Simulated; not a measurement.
# SrP2Os2: a trial structure relaxed, part 2 of 2

Aim: relax SrP2Os2 from this start, CaMg2As2 type (P-3m1, No. 164), and see where it ends.

DFT PBEsol, scalar-relativistic, plane waves, PAW. The steps go on from the part before.

## Step 4: The relaxation (candidate A)

The input, input.yaml:

```yaml
crystal:
  lattice:
    - [3.8894211692, 0.0, 0.0]
    - [-1.9447105846, 3.3683375385, 0.0]
    - [0.0, 0.0, 7.0638412079]
  atoms:
    - { symbol: Sr, position: [0.0, 0.0, 0.0] }
    - { symbol: P, position: [0.3333333333, 0.6666666667, 0.7029725015] }
    - { symbol: P, position: [0.6666666667, 0.3333333333, 0.2970274985] }
    - { symbol: Os, position: [0.3333333333, 0.6666666667, 0.3711371361] }
    - { symbol: Os, position: [0.6666666667, 0.3333333333, 0.6288628639] }
basis:
  ecutwfc: 420
kpoints:
  mp_grid: { grid: [12, 12, 6] }
hamiltonian:
  xc: pbesol
scf:
  occupations: { method: gaussian, width: 0.1 }
output:
  forces: true
  stress: true
  eigenvalues: true
relax:
  adjacent_minimum: "off"
  f_tol: 0.01
  max_steps: 80
  cell: { stress_tol: 0.05 }
```

Run with:

```
$ dft run input.yaml --threads 1 --pin off --max-ram 2560MiB --backend cpu --events-out ev --progress --plain --runs-dir out
```

Log:

```text
Warning: RAYON_NUM_THREADS=1 ignored (pool sized by the plan → 1); use --threads N
Engine: dft, aarch64-unknown-linux-gnu
Pseudopotentials: kind: paw
Pseudopotential: Sr, paw, valence charge 10, recommended cutoff 420 eV (normal), Sr.paw
Pseudopotential: P, paw, valence charge 5, recommended cutoff 420 eV (normal), P.paw
Pseudopotential: Os, paw, valence charge 16, recommended cutoff 420 eV (normal), Os.paw
Functional definition: PBEsol
  exchange = pbesol_x
  correlation = pbesol_c
Crystal: 5 atoms, lattice volume = 92.543 Å³
Basis set: ecut = 420 eV, 1847 PW (Γ), exchange–correlation on 54×54×96 points (8 copies of the dense FFT grid, shifted against one another)
Bands: 32, of which v1, the nominal top of the filled ones, is band 26 counted from 1 (25 counted from 0)
Symmetry: 12 space group operations
Space group: P-3m1 (ITA 164), of the structure as read, at distance tolerance 4.5e-5 Å
k-points: 100 of 864
Non-local potential: Sr, projectors of the file, l = 0: 3, l = 1: 2, l = 2: 2
Non-local potential: P, projectors of the file, l = 0: 2, l = 1: 2, l = 2: 2
Non-local potential: Os, projectors of the file, l = 0: 3, l = 1: 2, l = 2: 2, l = 3: 1
PAW form: soft (Blöchl's): semilocal exchange-correlation on the pseudo side does not see the compensation charge
PAW frozen core: Sr, regenerated for the run's functional, and the local potential with it (the file was generated under x = pbe(κ = 0.804, μ = 0.2195149727645171), c = pbe(β = 0.06672455060314922))
PAW frozen core: P, regenerated for the run's functional, and the local potential with it (the file was generated under x = pbe(κ = 0.804, μ = 0.2195149727645171), c = pbe(β = 0.06672455060314922))
PAW frozen core: Os, regenerated for the run's functional, and the local potential with it (the file was generated under x = pbe(κ = 0.804, μ = 0.2195149727645171), c = pbe(β = 0.06672455060314922))
PAW one-centre angular grid: Sr, 110 points (default); XC on 64 Gauss nodes
PAW one-centre angular grid: P, 110 points (default); XC on 64 Gauss nodes
PAW one-centre angular grid: Os, 590 points (default); XC on 64 Gauss nodes
Initial density: superposition of atomic densities (neutral atoms: chi_scale 0, normalization atom), corrected by the library's trained network
Initial wavefunctions: pseudopotential atomic-orbital guess
Functional: x = pbesol(κ = 0.804, μ = 0.12345679012345678), c = pbesol(β = 0.046)
SCF iter   1: F=—  HF=-27476.979192 eV  |F-HF|=—  |Δ(HF+E_count)|=         —  Δρ=5.77e-3  dr2=1.71e-2  ethr=1.77e-3  ⟨swp⟩=8.7  Hψ=16894  notcnv=0
preconditioner: auto → Kerker (q_TF=auto, 2.478 Å⁻¹)  [metal: Δε(μ)=0.008 eV  Ē_g=9.286 eV  σ=0.100 eV  W_gap=0.05  n_scr=22 (ndim 8)  ℏωp=22.5 eV  f_vac=0.000  D(μ)=3.11/eV (n_scr^D=22)]
SCF iter   2: F=—  HF=-27476.979284 eV  |F-HF|=—  |Δ(HF+E_count)|=   9.22e-5  Δρ=3.33e-3  dr2=7.49e-3  ethr=3.29e-5  ⟨swp⟩=2.3  Hψ=5341  notcnv=0  defer=2
SCF iter   3: F=—  HF=-27476.977655 eV  |F-HF|=—  |Δ(HF+E_count)|=   1.63e-3  Δρ=6.16e-4  dr2=7.44e-4  ethr=1.44e-5  ⟨swp⟩=2.0  Hψ=4434  notcnv=0  defer=2
SCF iter   4: F=—  HF=-27476.977556 eV  |F-HF|=—  |Δ(HF+E_count)|=   9.86e-5  Δρ=2.75e-4  dr2=1.89e-4  ethr=1.43e-6  ⟨swp⟩=1.6  Hψ=3466  notcnv=0  defer=2
SCF iter   5: F=—  HF=-27476.977535 eV  |F-HF|=—  |Δ(HF+E_count)|=   2.10e-5  Δρ=7.76e-5  dr2=2.21e-5  ethr=3.64e-7  ⟨swp⟩=1.9  Hψ=3579  notcnv=0  defer=2
SCF iter   6: F=—  HF=-27476.977523 eV  |F-HF|=—  |Δ(HF+E_count)|=   1.18e-5  Δρ=1.93e-5  dr2=1.50e-6  ethr=4.24e-8  ⟨swp⟩=2.1  Hψ=4154  notcnv=0  defer=2
SCF iter   7: F=—  HF=-27476.977523 eV  |F-HF|=—  |Δ(HF+E_count)|=   7.45e-8  Δρ=6.74e-6  dr2=2.57e-7  ethr=2.88e-9  ⟨swp⟩=2.0  Hψ=3853  notcnv=0  defer=2
SCF iter   8: F=-27476.977523 eV  HF=-27476.977523 eV  |F-HF|=3.42e-8  |Δ(HF+E_count)|=   3.12e-8  Δρ=2.74e-6  dr2=3.73e-8  ethr=1.92e-10  ⟨swp⟩=10.1  Hψ=14233  notcnv=0
SCF 1 converged in 8 iterations: F = -27476.977523 eV  dr2 = 3.73e-8
relax step   1: F+E_penalty+E_count = -27476.97752303 eV  Δ(F+E_penalty+E_count) = +0.000e0 eV  max|allowed force component| = 1.014e-1 eV/Å  Δτ_max = 0.0000 Å  P = +0.052 GPa  Ω = 92.543 Å³  (8 SCF iters, dr2 threshold 1.00e-7 eV, accepted)
Crystal: 5 atoms, lattice volume = 92.792 Å³
Initial density: handed on by an earlier stage of this run
Initial wavefunctions: those handed on with the density
iter 1 solved again at ethr=4.26e-6 eV; its pass at ethr=3.10e-3 eV (dr2=2.21e-3 eV) is discarded
SCF iter   1: F=—  HF=-27476.979819 eV  |F-HF|=—  |Δ(HF+E_count)|=         —  Δρ=1.26e-3  dr2=2.24e-3  ethr=4.26e-6  ⟨swp⟩=3.0  Hψ=18488  notcnv=0
preconditioner: auto → Kerker (q_TF=auto, 2.477 Å⁻¹)  [metal: Δε(μ)=0.017 eV  Ē_g=9.280 eV  σ=0.100 eV  W_gap=0.10  n_scr=22 (ndim 8)  ℏωp=22.5 eV  f_vac=0.000  D(μ)=2.91/eV (n_scr^D=22)]
SCF iter   2: F=—  HF=-27476.979541 eV  |F-HF|=—  |Δ(HF+E_count)|=   2.78e-4  Δρ=6.46e-4  dr2=6.75e-4  ethr=4.26e-6  ⟨swp⟩=1.0  Hψ=3210  notcnv=0
SCF iter   3: F=—  HF=-27476.979424 eV  |F-HF|=—  |Δ(HF+E_count)|=   1.17e-4  Δρ=1.02e-4  dr2=2.44e-5  ethr=1.30e-6  ⟨swp⟩=1.2  Hψ=3301  notcnv=0
SCF iter   4: F=—  HF=-27476.979420 eV  |F-HF|=—  |Δ(HF+E_count)|=   4.86e-6  Δρ=3.25e-5  dr2=1.47e-6  ethr=4.69e-8  ⟨swp⟩=2.3  Hψ=4830  notcnv=0
iter 5 did not close the SCF: its close was put off for the readings that it lacked (scf_convergence_deferred on its scf_iter line)
SCF iter   5: F=-27476.979419 eV  HF=-27476.979420 eV  |F-HF|=5.85e-8  |Δ(HF+E_count)|=   1.15e-7  Δρ=6.22e-6  dr2=1.06e-7  ethr=2.83e-9  ⟨swp⟩=2.1  Hψ=4799  notcnv=0
SCF iter   6: F=-27476.979420 eV  HF=-27476.979420 eV  |F-HF|=2.83e-9  |Δ(HF+E_count)|=   3.89e-9  Δρ=2.17e-6  dr2=8.98e-9  ethr=2.03e-10  ⟨swp⟩=4.5  Hψ=12354  notcnv=0
SCF 2 converged in 6 iterations: F = -27476.979420 eV  dr2 = 8.98e-9
relax step   2: F+E_penalty+E_count = -27476.97941952 eV  Δ(F+E_penalty+E_count) = -1.896e-3 eV  max|allowed force component| = 3.749e-2 eV/Å  Δτ_max = 0.0102 Å  P = -0.223 GPa  Ω = 92.792 Å³  energy of the carried Pulay correction = -5.348e-5 eV  (6 SCF iters, dr2 threshold 5.00e-7 eV, accepted)
Crystal: 5 atoms, lattice volume = 92.689 Å³
iter 1 solved again at ethr=4.73e-8 eV; its pass at ethr=3.10e-3 eV (dr2=2.46e-5 eV) is discarded
SCF iter   1: F=—  HF=-27476.979559 eV  |F-HF|=—  |Δ(HF+E_count)|=         —  Δρ=1.60e-4  dr2=2.66e-5  ethr=4.73e-8  ⟨swp⟩=3.0  Hψ=17769  notcnv=0
preconditioner: auto → Kerker (q_TF=auto, 2.478 Å⁻¹)  [metal: Δε(μ)=0.024 eV  Ē_g=9.290 eV  σ=0.100 eV  W_gap=0.14  n_scr=22 (ndim 8)  ℏωp=22.5 eV  f_vac=0.000  D(μ)=2.95/eV (n_scr^D=22)]
SCF iter   2: F=—  HF=-27476.979553 eV  |F-HF|=—  |Δ(HF+E_count)|=   5.79e-6  Δρ=9.32e-5  dr2=9.79e-6  ethr=4.73e-8  ⟨swp⟩=1.0  Hψ=3200  notcnv=0
SCF iter   3: F=—  HF=-27476.979550 eV  |F-HF|=—  |Δ(HF+E_count)|=   2.50e-6  Δρ=1.38e-5  dr2=3.22e-7  ethr=1.88e-8  ⟨swp⟩=2.0  Hψ=4332  notcnv=0
iter 4 did not close the SCF: its close was put off for the readings that it lacked (scf_convergence_deferred on its scf_iter line)
SCF iter   4: F=-27476.979550 eV  HF=-27476.979550 eV  |F-HF|=9.86e-9  |Δ(HF+E_count)|=   4.71e-8  Δρ=4.69e-6  dr2=3.62e-8  ethr=6.19e-10  ⟨swp⟩=2.0  Hψ=4495  notcnv=0
iter 5 did not close the SCF: its close was put off for the readings that it lacked (scf_convergence_deferred on its scf_iter line)
SCF iter   5: F=-27476.979550 eV  HF=-27476.979550 eV  |F-HF|=1.35e-9  |Δ(HF+E_count)|=  2.22e-10  Δρ=1.12e-6  dr2=2.89e-9  ethr=6.97e-11  ⟨swp⟩=2.1  Hψ=4367  notcnv=0
SCF iter   6: F=-27476.979550 eV  HF=-27476.979550 eV  |F-HF|=1.06e-10  |Δ(HF+E_count)|=  4.00e-11  Δρ=2.73e-7  dr2=1.68e-10  ethr=5.55e-12  ⟨swp⟩=3.1  Hψ=10794  notcnv=0
SCF 3 converged in 6 iterations: F = -27476.979550 eV  dr2 = 1.68e-10
relax step   3: F+E_penalty+E_count = -27476.97955029 eV  Δ(F+E_penalty+E_count) = -1.308e-4 eV  max|allowed force component| = 1.703e-2 eV/Å  Δτ_max = 0.0026 Å  P = +0.100 GPa  Ω = 92.689 Å³  energy of the carried Pulay correction = -3.137e-5 eV  (6 SCF iters, dr2 threshold 1.40e-7 eV, accepted)
Crystal: 5 atoms, lattice volume = 92.715 Å³
iter 1 solved again at ethr=7.80e-9 eV; its pass at ethr=3.10e-3 eV (dr2=4.06e-6 eV) is discarded
SCF iter   1: F=—  HF=-27476.979575 eV  |F-HF|=—  |Δ(HF+E_count)|=         —  Δρ=5.13e-5  dr2=3.96e-6  ethr=7.80e-9  ⟨swp⟩=3.0  Hψ=17409  notcnv=0
preconditioner: auto → Kerker (q_TF=auto, 2.478 Å⁻¹)  [metal: Δε(μ)=0.023 eV  Ē_g=9.287 eV  σ=0.100 eV  W_gap=0.13  n_scr=22 (ndim 8)  ℏωp=22.5 eV  f_vac=0.000  D(μ)=2.96/eV (n_scr^D=22)]
SCF iter   2: F=—  HF=-27476.979573 eV  |F-HF|=—  |Δ(HF+E_count)|=   2.23e-6  Δρ=2.99e-5  dr2=1.35e-6  ethr=7.61e-9  ⟨swp⟩=1.0  Hψ=3200  notcnv=0
SCF iter   3: F=—  HF=-27476.979573 eV  |F-HF|=—  |Δ(HF+E_count)|=   2.85e-7  Δρ=4.80e-6  dr2=4.23e-8  ethr=2.60e-9  ⟨swp⟩=2.4  Hψ=4343  notcnv=0
iter 4 did not close the SCF: its close was put off for the readings that it lacked (scf_convergence_deferred on its scf_iter line)
SCF iter   4: F=-27476.979573 eV  HF=-27476.979573 eV  |F-HF|=1.30e-9  |Δ(HF+E_count)|=   7.48e-9  Δρ=1.60e-6  dr2=3.85e-9  ethr=8.13e-11  ⟨swp⟩=2.0  Hψ=4441  notcnv=0
iter 5 did not close the SCF: its close was put off for the readings that it lacked (scf_convergence_deferred on its scf_iter line)
SCF iter   5: F=-27476.979573 eV  HF=-27476.979573 eV  |F-HF|=7.28e-11  |Δ(HF+E_count)|=  6.55e-11  Δρ=3.55e-7  dr2=2.31e-10  ethr=7.40e-12  ⟨swp⟩=2.4  Hψ=4362  notcnv=0
SCF iter   6: F=-27476.979573 eV  HF=-27476.979573 eV  |F-HF|=3.27e-11  |Δ(HF+E_count)|=  1.46e-11  Δρ=9.10e-8  dr2=3.62e-11  ethr=1.00e-12  ⟨swp⟩=3.0  Hψ=9543  notcnv=0
SCF 4 converged in 6 iterations: F = -27476.979573 eV  dr2 = 3.62e-11
relax step   4: F+E_penalty+E_count = -27476.97957293 eV  Δ(F+E_penalty+E_count) = -2.264e-5 eV  max|allowed force component| = 1.831e-3 eV/Å  Δτ_max = 0.0010 Å  P = +0.004 GPa  Ω = 92.715 Å³  energy of the carried Pulay correction = -3.713e-5 eV  (6 SCF iters, dr2 threshold 3.22e-8 eV, accepted)
Initial wavefunctions: pseudopotential atomic-orbital guess (no wavefunctions were taken with the density)
iter 1 solved again at ethr=3.04e-6 eV; its pass at ethr=3.10e-3 eV (dr2=1.58e-3 eV) is discarded
SCF iter   1: F=—  HF=-27476.979622 eV  |F-HF|=—  |Δ(HF+E_count)|=         —  Δρ=2.00e-5  dr2=2.75e-8  ethr=3.04e-6  ⟨swp⟩=3.3  Hψ=24714  notcnv=0
eigensolver tolerance schedule: the retry pair's looser diagonalisation over-reported the residual by 57423.10 of it (diagonalisation noise at an unbounded share of the residual, at the tolerance the schedule requests for it); recorded, not acted on — ethr = c·dr2/N_el stays at c = 1.0e-1
SCF iter   2: F=—  HF=-27476.979619 eV  |F-HF|=—  |Δ(HF+E_count)|=   2.38e-6  Δρ=1.01e-5  dr2=7.55e-9  ethr=5.29e-11  ⟨swp⟩=5.0  Hψ=10294  notcnv=0
SCF iter   3: F=—  HF=-27476.979619 eV  |F-HF|=—  |Δ(HF+E_count)|=   1.44e-7  Δρ=5.39e-6  dr2=1.90e-9  ethr=1.45e-11  ⟨swp⟩=1.4  Hψ=3280  notcnv=0
iter 4 did not close the SCF: its close was put off for the readings that it lacked (scf_convergence_deferred on its scf_iter line)
SCF iter   4: F=-27476.979619 eV  HF=-27476.979619 eV  |F-HF|=1.46e-11  |Δ(HF+E_count)|=   5.75e-8  Δρ=1.46e-7  dr2=2.38e-11  ethr=3.65e-12  ⟨swp⟩=2.6  Hψ=5328  notcnv=0
iter 5 did not close the SCF: its close was put off for the readings that it lacked (scf_convergence_deferred on its scf_iter line)
SCF iter   5: F=-27476.979619 eV  HF=-27476.979619 eV  |F-HF|=3.64e-12  |Δ(HF+E_count)|=    0.00e0  Δρ=5.25e-8  dr2=5.11e-12  ethr=1.00e-12  ⟨swp⟩=1.2  Hψ=3225  notcnv=0
iter 6 did not close the SCF: its close was put off for the readings that it lacked (scf_convergence_deferred on its scf_iter line)
SCF iter   6: F=-27476.979619 eV  HF=-27476.979619 eV  |F-HF|=0.00e0  |Δ(HF+E_count)|=  3.64e-12  Δρ=1.43e-8  dr2=2.35e-13  ethr=1.00e-12  ⟨swp⟩=1.2  Hψ=3228  notcnv=0
iter 7 did not close the SCF: its close was put off for the readings that it lacked (scf_convergence_deferred on its scf_iter line)
SCF iter   7: F=-27476.979619 eV  HF=-27476.979619 eV  |F-HF|=7.28e-12  |Δ(HF+E_count)|=  3.64e-12  Δρ=2.97e-9  dr2=7.34e-15  ethr=1.00e-12  ⟨swp⟩=1.3  Hψ=3244  notcnv=0
SCF iter   8: F=-27476.979619 eV  HF=-27476.979619 eV  |F-HF|=1.46e-11  |Δ(HF+E_count)|=  7.28e-12  Δρ=7.76e-10  dr2=4.93e-16  ethr=1.00e-12  ⟨swp⟩=3.4  Hψ=10202  notcnv=0
SCF 5 converged in 8 iterations: F = -27476.979619 eV  dr2 = 4.93e-16
relax step   5: F+E_penalty+E_count = -27476.97961945 eV  Δ(F+E_penalty+E_count) = -4.652e-5 eV  max|allowed force component| = 1.834e-3 eV/Å  Δτ_max = 0.0000 Å  P = +0.004 GPa  Ω = 92.715 Å³  stress off target by 9.57e-3 GPa  SCF on the basis re-selected at this cell (its energy is not comparable with the rows above)  (8 SCF iters)
basis re-selected at this cell: Δ(F+E_penalty+E_count) = -4.652e-5 eV, ΔP = -0.000 GPa vs the last step (what re-selecting the basis moved, of the pressure what is left beyond the Pulay correction that the steps carried, after the strain that the cell walked since its last selection, with what the two solves' SCF thresholds leave and, on support functions, any second-order correction that the steps lacked; it is no measure of the basis error at this ecutwfc). This SCF's stress stands 9.57e-3 GPa from its target on what of the cell is left free (relax.cell.stress_tol is 5.00e-2 GPa) and its largest allowed force component is 1.83e-3 eV/Å (relax.f_tol is 1.00e-2 eV/Å): within both
SCF converged after 8 iterations
Free energy (F): -27476.979619 eV
Harris-Foulkes:  -27476.979619 eV  (|F-HF|=1.46e-11)
Internal energy: -27476.964827 eV  (E = F + TS)
E sigma→0 (E₀):  -27476.972223 eV
Entropy (-TS):   -0.014792 eV (-2.958 meV/atom)
Fermi energy:    13.929971 eV
--- Per-component energies (eV) ---
  E_band       = -464.753394
  E_kinetic    = 1526.858689
  E_local      = -4281.765883  (includes V_loc(G=0)·N_el)
  E_nonlocal   = 272.623605
  E_hartree    = 1678.457982
  E_xc         = -828.523573
  E_vxc        = -856.174183  (∫ρ·V_xc dr)
  E_paw        = -21513.976085  (= ΣΔE_a)
  E_vpaw       = -483.211439  (= ΣTr[D̂ρ^β])
  E_aug_tail   = -0.000147  (compensation charges beyond the density's cutoff)
  E_ewald      = -4331.361821
  E_core_change = 0.722406  (= ΣΔE_core)
  E_smearing   = -0.014792  (= −TS)
  E_closure    = 0.000000  (closes the sum)
  Σ components = -27476.979619   (vs F -27476.979619, Δ=0.00e0)
--- Forces (eV/Å), atoms counted from 1 ---
  atom   1  Sr     0.00000000     0.00000000     0.00000000
  atom   2  P     -0.00000000     0.00000000    -0.00068928
  atom   3  P      0.00000000    -0.00000000     0.00068928
  atom   4  Os     0.00000000    -0.00000000     0.00183353
  atom   5  Os    -0.00000000     0.00000000    -0.00183353
  max |Σ_I F_I| component: 9.25e-18 eV/Å
--- Stress (GPa, compression-positive) ---
        0.009565      -0.000000      -0.000000
       -0.000000       0.009565       0.000000
       -0.000000       0.000000      -0.008018
  P = ⅓ Tr σ = 0.0037 GPa (0.037 kbar)
--- Band table (eV; the first three rows and the last of 100) ---
  k-point 0: bands = ["-71.9271", "-71.9071", "-31.4995", "-31.4747", "-31.4747", "-31.3677", "-31.3677", "-31.3486", "-20.8106", "-3.0961", "-2.7795", "-2.7795", "0.8011", "2.3009", "8.2025", "8.2025", "8.5661", "8.5661", "8.6148", "9.0699", "11.1337", "11.1337", "12.0629", "13.4783", "13.4783", "15.6963", "16.4783", "16.6944", "16.7809", "16.7809", "17.9000", "17.9000"]
  k-point 1: bands = ["-71.9271", "-71.9071", "-31.4995", "-31.4747", "-31.4747", "-31.3677", "-31.3677", "-31.3486", "-20.8105", "-3.1041", "-2.7795", "-2.7795", "0.8720", "2.2310", "8.1867", "8.1867", "8.3438", "8.5840", "8.5840", "9.3695", "11.1641", "11.1641", "12.1217", "13.4090", "13.4090", "15.3633", "16.6099", "16.6472", "16.6472", "17.0023", "17.8506", "17.8506"]
  k-point 2: bands = ["-71.9271", "-71.9071", "-31.4995", "-31.4747", "-31.4747", "-31.3677", "-31.3677", "-31.3486", "-20.8105", "-3.1199", "-2.7796", "-2.7796", "1.0412", "2.0632", "8.0630", "8.1585", "8.1585", "8.6167", "8.6167", "9.6960", "11.2275", "11.2275", "12.2866", "13.2751", "13.2751", "14.8499", "16.4066", "16.4066", "16.8942", "17.5570", "18.0726", "18.0726"]
  k-point 99: bands = ["-71.9171", "-71.9171", "-31.5193", "-31.5193", "-31.5059", "-31.3575", "-31.3375", "-31.3375", "-20.7680", "-3.1253", "-3.1253", "-2.9022", "2.6377", "2.6377", "7.7416", "7.7416", "9.0838", "9.4823", "9.4823", "9.6032", "10.2488", "10.6208", "11.8521", "12.2932", "12.2932", "13.5295", "13.5295", "15.2310", "15.2310", "16.6117", "17.9190", "17.9190"]
--- Relaxed structure (4 steps of the walk, 4 accepted, 1 SCFs on fresh bases) ---
  F+E_penalty+E_count = -27476.97961945 eV   max|allowed force component| = 1.834e-3 eV/Å   (the final SCF, on the basis selected at the relaxed cell)
  cell:  # Å, volume = 92.7153 Å³
    - [3.8952233799393396, -5.0786099935781496e-33, 1.0831873024799061e-19]
    - [-1.9476116899696698, 3.373362400442552, -5.415936512401137e-20]
    - [1.9672498221003315e-19, -3.208211329820125e-32, 7.055961331627795]
  atoms:
    - { symbol: Sr, position: [-4.035928105025831e-35, -4.193013941541217e-35, 1.2278896318031198e-20] }
    - { symbol: P, position: [0.3333333333333333, 0.6666666666666666, 0.7014765337934217] }
    - { symbol: P, position: [0.6666666666666666, 0.3333333333333333, 0.2985234662065784] }
    - { symbol: Os, position: [0.3333333333333333, 0.6666666666666666, 0.36982603618507404] }
    - { symbol: Os, position: [0.6666666666666666, 0.3333333333333333, 0.6301739638149263] }
```

Run time: 68 s. Hardware: 1 thread of Arm Neoverse V2, shared host; peak memory 0.51 GiB.

The steps of the relaxation:

```csv
step,E - E(step 1) (eV/cell),largest force component (eV/Å),pressure (GPa),volume (Å³)
1,0.0000,0.1014,0.05,92.54
2,-0.0019,0.0375,-0.22,92.79
3,-0.0020,0.0170,0.10,92.69
4,-0.0020,0.0018,0.00,92.72
5,-0.0021,0.0018,0.00,92.72
```

Step 1 is the start. Step 5 repeats the geometry before it on a plane-wave basis chosen anew for that cell, so its energy need not be comparable with the rows above.

|  | before | after | change |
| --- | --- | --- | --- |
| a (Å) | 3.889 | 3.895 | +0.1 % |
| b (Å) | 3.889 | 3.895 | +0.1 % |
| c (Å) | 7.064 | 7.056 | -0.1 % |
| volume (Å³/atom) | 18.51 | 18.54 | +0.2 % |
| shortest distance (Å) | 2.306 | 2.304 | -0.1 % |
| space group (0.01 Å) | P-3m1 | P-3m1 | same |

The run keeps the 12 symmetry operations of the start, so it could not have lowered the symmetry.

## Step 5: What came out

What follows sums up all 2 parts.

Formation energies count from the elements, computed with the same settings in runs not shown here.

Rows marked E are candidates relaxed earlier by the same steps.

| candidate | start | space group at the end | atoms | volume (Å³/atom) | energy above the lowest (meV/atom) | gap on the mesh (eV) | formation energy (eV/atom) |
| --- | --- | --- | --- | --- | --- | --- | --- |
| E1 | structure listed in a database for this formula (I4/mmm, No. 139) | I4/mmm | 5 | 18.04 | 0.0 | 0.00 | -0.673 |
| A | CaMg2As2 type (P-3m1, No. 164) | P-3m1 | 5 | 18.54 | 159.6 | 0.00 | -0.513 |
| E2 | YAl2Si2 type (P-3m1, No. 164) | P-3m1 | 5 | 18.54 | 159.6 | 0.00 | -0.513 |

In words: The lowest is E1, in I4/mmm; A follows 160 meV/atom higher. Other structures, not tried here, may lie lower. With -0.67 eV/atom the lowest lies under the elements, which doesn't yet make it stable against other compounds of them. Spin-orbit coupling is left out for Os.
